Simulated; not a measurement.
# SiGe: energy landscapes, part 2 of 2

Aim: for SiGe, get the zone-centre phonons and trace the energy along mode 4.

DFT r2SCAN, scalar-relativistic, plane waves, PAW. The steps go on from the part before.

### Step 10. Point x = 0.188 Å

File input.yaml:

```yaml
crystal:
  lattice:
    - [3.9044512986, 0.0, 0.0]
    - [-1.9522256493, 3.3813540124, 0.0]
    - [0.0, 0.0, 6.450783]
  atoms:
    - { symbol: Si, position: [0.711884416, 0.3333333333, 0.874607] }
    - { symbol: Si, position: [0.288115584, 0.6666666667, 0.374607] }
    - { symbol: Ge, position: [0.618644554, 0.3333333333, 0.500392] }
    - { symbol: Ge, position: [0.381355446, 0.6666666667, 0.000392] }
basis:
  ecutwfc: 500
kpoints:
  mp_grid: { grid: [12, 12, 4] }
hamiltonian:
  xc: r2scan
scf:
  occupations: { method: gaussian, width: 0.05 }
output:
  forces: true
  stress: true
  eigenvalues: true
```

Command:

```
$ dft run input.yaml --threads 2 --pin off --max-ram 5120MiB --backend cpu --events-out ev --progress --plain --runs-dir out
```

The log of the run, cut to the lines that bear on the results:

```text
Warning: RAYON_NUM_THREADS=2 ignored (pool sized by the plan → 2); use --threads N
[...]
Pseudopotentials: kind: paw
Pseudopotential: Si, paw, valence charge 4, recommended cutoff 500 eV (meta_gga), Si.paw
Pseudopotential: Ge, paw, valence charge 14, recommended cutoff 500 eV (meta_gga), Ge.paw
Functional definition: r2SCAN
[...]
Crystal: 4 atoms, lattice volume = 85.165 Å³
Basis set: ecut = 500 eV, 2153 PW (Γ), exchange–correlation on 120×120×192 points (64 copies of the dense FFT grid, shifted against one another)
Bands: 22, of which v1, the nominal top of the filled ones, is band 18 counted from 1 (17 counted from 0)
Symmetry: 2 space group operations
Space group: P21 (ITA 4), of the structure as read, at distance tolerance 4.4e-5 Å
k-points: 222 of 576 (time reversal used)
[...]
SCF iter   1: F=—  HF=-9883.735704 eV  |F-HF|=—  |Δ(HF+E_count)|=         —  Δρ=5.68e-3  dr2=2.62e-2  dr2_τ=1.54e-2  ethr=1.77e-3  ⟨swp⟩=6.1  Hψ=23766  notcnv=0
[...]
SCF iter   6: F=-9883.753252 eV  HF=-9883.753252 eV  |F-HF|=4.80e-9  |Δ(HF+E_count)|=   7.01e-8  Δρ=7.09e-6  dr2=5.20e-8  dr2_τ=8.93e-10  ethr=2.78e-10  ⟨swp⟩=3.5  Hψ=22396  notcnv=0
[...]
SCF converged after 6 iterations
Free energy (F): -9883.753252 eV
[...]
E sigma→0 (E₀):  -9883.753252 eV
Fermi energy:    7.891625 eV
[...]
--- Forces (eV/Å), atoms counted from 1 ---
  atom   1  Si    -0.13481547    -0.01666032    -0.16999128
  atom   2  Si     0.13481547     0.01666032    -0.16999128
  atom   3  Ge     0.33571908    -0.01849904     0.16998965
  atom   4  Ge    -0.33571908     0.01849904     0.16998965
[...]
--- Stress (GPa, compression-positive) ---
       -0.276831      -0.362505       0.000000
       -0.362505       0.288276       0.000000
        0.000000       0.000000      -1.160806
  P = ⅓ Tr σ = -0.3831 GPa (-3.831 kbar)
--- Band table (eV; the first three rows and the last of 222) ---
[... band rows left out ...]
[...]
```

It took 31 s on 2 threads of AMD EPYC 7R32 (Zen 2), shared host; peak memory 0.84 GiB.

### Step 11. x = 0.113 Å

File input.yaml:

```yaml
crystal:
  lattice:
    - [3.9044512986, 0.0, 0.0]
    - [-1.9522256493, 3.3813540124, 0.0]
    - [0.0, 0.0, 6.450783]
  atoms:
    - { symbol: Si, position: [0.6937973163, 0.3333333333, 0.874607] }
    - { symbol: Si, position: [0.3062026837, 0.6666666667, 0.374607] }
    - { symbol: Ge, position: [0.6378533991, 0.3333333333, 0.500392] }
    - { symbol: Ge, position: [0.3621466009, 0.6666666667, 0.000392] }
basis:
  ecutwfc: 500
kpoints:
  mp_grid: { grid: [12, 12, 4] }
hamiltonian:
  xc: r2scan
scf:
  occupations: { method: gaussian, width: 0.05 }
output:
  forces: true
  stress: true
  eigenvalues: true
```

Command:

```
$ dft run input.yaml --threads 2 --pin off --max-ram 5120MiB --backend cpu --events-out ev --progress --plain --runs-dir out
```

The log of the run, cut to the lines that bear on the results:

```text
Warning: RAYON_NUM_THREADS=2 ignored (pool sized by the plan → 2); use --threads N
[...]
Pseudopotentials: kind: paw
Pseudopotential: Si, paw, valence charge 4, recommended cutoff 500 eV (meta_gga), Si.paw
Pseudopotential: Ge, paw, valence charge 14, recommended cutoff 500 eV (meta_gga), Ge.paw
Functional definition: r2SCAN
[...]
Crystal: 4 atoms, lattice volume = 85.165 Å³
Basis set: ecut = 500 eV, 2153 PW (Γ), exchange–correlation on 120×120×192 points (64 copies of the dense FFT grid, shifted against one another)
Bands: 22, of which v1, the nominal top of the filled ones, is band 18 counted from 1 (17 counted from 0)
Symmetry: 2 space group operations
Space group: P21 (ITA 4), of the structure as read, at distance tolerance 4.4e-5 Å
k-points: 222 of 576 (time reversal used)
[...]
SCF iter   1: F=—  HF=-9883.788963 eV  |F-HF|=—  |Δ(HF+E_count)|=         —  Δρ=5.64e-3  dr2=2.59e-2  dr2_τ=1.57e-2  ethr=1.77e-3  ⟨swp⟩=6.1  Hψ=23724  notcnv=0
[...]
SCF iter   6: F=-9883.806999 eV  HF=-9883.806999 eV  |F-HF|=3.26e-9  |Δ(HF+E_count)|=   1.27e-7  Δρ=6.45e-6  dr2=4.06e-8  dr2_τ=3.81e-10  ethr=2.78e-10  ⟨swp⟩=3.8  Hψ=23366  notcnv=0
[...]
SCF converged after 6 iterations
Free energy (F): -9883.806999 eV
[...]
E sigma→0 (E₀):  -9883.806999 eV
Fermi energy:    7.896577 eV
[...]
--- Forces (eV/Å), atoms counted from 1 ---
  atom   1  Si    -0.07268413    -0.00653258    -0.07575051
  atom   2  Si     0.07268413     0.00653258    -0.07575051
  atom   3  Ge     0.19077391    -0.00700198     0.07574898
  atom   4  Ge    -0.19077391     0.00700198     0.07574898
[...]
--- Stress (GPa, compression-positive) ---
       -0.075436      -0.212756       0.000000
       -0.212756       0.125218       0.000000
        0.000000       0.000000      -0.427456
  P = ⅓ Tr σ = -0.1259 GPa (-1.259 kbar)
--- Band table (eV; the first three rows and the last of 222) ---
[... band rows left out ...]
[...]
```

Run time: 31 s. Hardware: 2 threads of AMD EPYC 7R32 (Zen 2), shared host; peak memory 0.83 GiB.

### Step 12. x = 0.037 Å

File input.yaml:

```yaml
crystal:
  lattice:
    - [3.9044512986, 0.0, 0.0]
    - [-1.9522256493, 3.3813540124, 0.0]
    - [0.0, 0.0, 6.450783]
  atoms:
    - { symbol: Si, position: [0.6757102165, 0.3333333333, 0.874607] }
    - { symbol: Si, position: [0.3242897835, 0.6666666667, 0.374607] }
    - { symbol: Ge, position: [0.6570622441, 0.3333333333, 0.500392] }
    - { symbol: Ge, position: [0.3429377559, 0.6666666667, 0.000392] }
basis:
  ecutwfc: 500
kpoints:
  mp_grid: { grid: [12, 12, 4] }
hamiltonian:
  xc: r2scan
scf:
  occupations: { method: gaussian, width: 0.05 }
output:
  forces: true
  stress: true
  eigenvalues: true
```

Command:

```
$ dft run input.yaml --threads 2 --pin off --max-ram 5120MiB --backend cpu --events-out ev --progress --plain --runs-dir out
```

The log of the run, cut to the lines that bear on the results:

```text
Warning: RAYON_NUM_THREADS=2 ignored (pool sized by the plan → 2); use --threads N
[...]
Pseudopotentials: kind: paw
Pseudopotential: Si, paw, valence charge 4, recommended cutoff 500 eV (meta_gga), Si.paw
Pseudopotential: Ge, paw, valence charge 14, recommended cutoff 500 eV (meta_gga), Ge.paw
Functional definition: r2SCAN
[...]
Crystal: 4 atoms, lattice volume = 85.165 Å³
Basis set: ecut = 500 eV, 2153 PW (Γ), exchange–correlation on 120×120×192 points (64 copies of the dense FFT grid, shifted against one another)
Bands: 22, of which v1, the nominal top of the filled ones, is band 18 counted from 1 (17 counted from 0)
Symmetry: 2 space group operations
Space group: P21 (ITA 4), of the structure as read, at distance tolerance 4.4e-5 Å
k-points: 222 of 576 (time reversal used)
[...]
SCF iter   1: F=—  HF=-9883.814120 eV  |F-HF|=—  |Δ(HF+E_count)|=         —  Δρ=5.63e-3  dr2=2.57e-2  dr2_τ=1.58e-2  ethr=1.77e-3  ⟨swp⟩=6.2  Hψ=23674  notcnv=0
[...]
SCF iter   6: F=-9883.832381 eV  HF=-9883.832381 eV  |F-HF|=1.13e-8  |Δ(HF+E_count)|=   1.89e-7  Δρ=5.92e-6  dr2=3.58e-8  dr2_τ=3.00e-10  ethr=2.78e-10  ⟨swp⟩=3.7  Hψ=23079  notcnv=0
[...]
SCF converged after 6 iterations
Free energy (F): -9883.832381 eV
[...]
E sigma→0 (E₀):  -9883.832381 eV
Fermi energy:    7.899522 eV
[...]
--- Forces (eV/Å), atoms counted from 1 ---
  atom   1  Si    -0.02256929    -0.00077509    -0.02399688
  atom   2  Si     0.02256929     0.00077509    -0.02399688
  atom   3  Ge     0.06148170    -0.00081256     0.02399653
  atom   4  Ge    -0.06148170     0.00081256     0.02399653
[...]
--- Stress (GPa, compression-positive) ---
        0.015083      -0.069912       0.000000
       -0.069912       0.037158       0.000000
        0.000000       0.000000      -0.007933
  P = ⅓ Tr σ = 0.0148 GPa (0.148 kbar)
--- Band table (eV; the first three rows and the last of 222) ---
[... band rows left out ...]
[...]
```

Run time: 31 s. Hardware: 2 threads of AMD EPYC 7R32 (Zen 2), shared host; peak memory 0.84 GiB.

### Step 13. The scan collected

All points in order; energies are free energies above the reference cell:

| x (Å) | ΔE (meV/cell) | force along the mode (eV/Å) | pressure (GPa) | gap on the mesh (eV) |
| --- | --- | --- | --- | --- |
| -0.300 | 225.8 | 1.647 | -0.9 | 0.71 |
| -0.150 | 51.5 | 0.714 | -0.2 | 0.73 |
| 0.000 | 0.0 | 0.000 | 0.0 | 0.66 |
| 0.037 | 3.1 | -0.166 | 0.0 | 0.67 |
| 0.075 | 12.5 | -0.337 | 0.0 | 0.68 |
| 0.113 | 28.5 | -0.519 | -0.1 | 0.70 |
| 0.188 | 82.2 | -0.925 | -0.4 | 0.77 |
| 0.225 | 121.1 | -1.152 | -0.5 | 0.82 |
| 0.263 | 168.8 | -1.394 | -0.7 | 0.81 |

Not run, since symmetry makes them alike: 0.300 repeats -0.300, -0.225 repeats 0.225, 0.150 repeats -0.150, -0.075 repeats 0.075. Energy, pressure and gap are the same there.

### Step 14. Summary of results

This closing draws on all 2 parts.

| quantity | value |
| --- | --- |
| modes | 12 from 0 to 413 cm⁻¹ |
| harmonic wavenumber of the mode (frozen normal mode) | 78 cm⁻¹ |
| the same from the force at an amplitude of 0.037 Å (frozen normal mode) | 78 cm⁻¹ |

Normal modes: no mode of this cell is imaginary beyond 10 cm⁻¹; other wave vectors were not probed. Frozen normal mode: the force at the smallest amplitude gives 78 cm⁻¹ against 78 cm⁻¹ from the phonon run, so the curve is close to a parabola there. The undisturbed cell stays the lowest of the sampled points. The gap on the mesh stays between 0.66 and 0.82 eV.
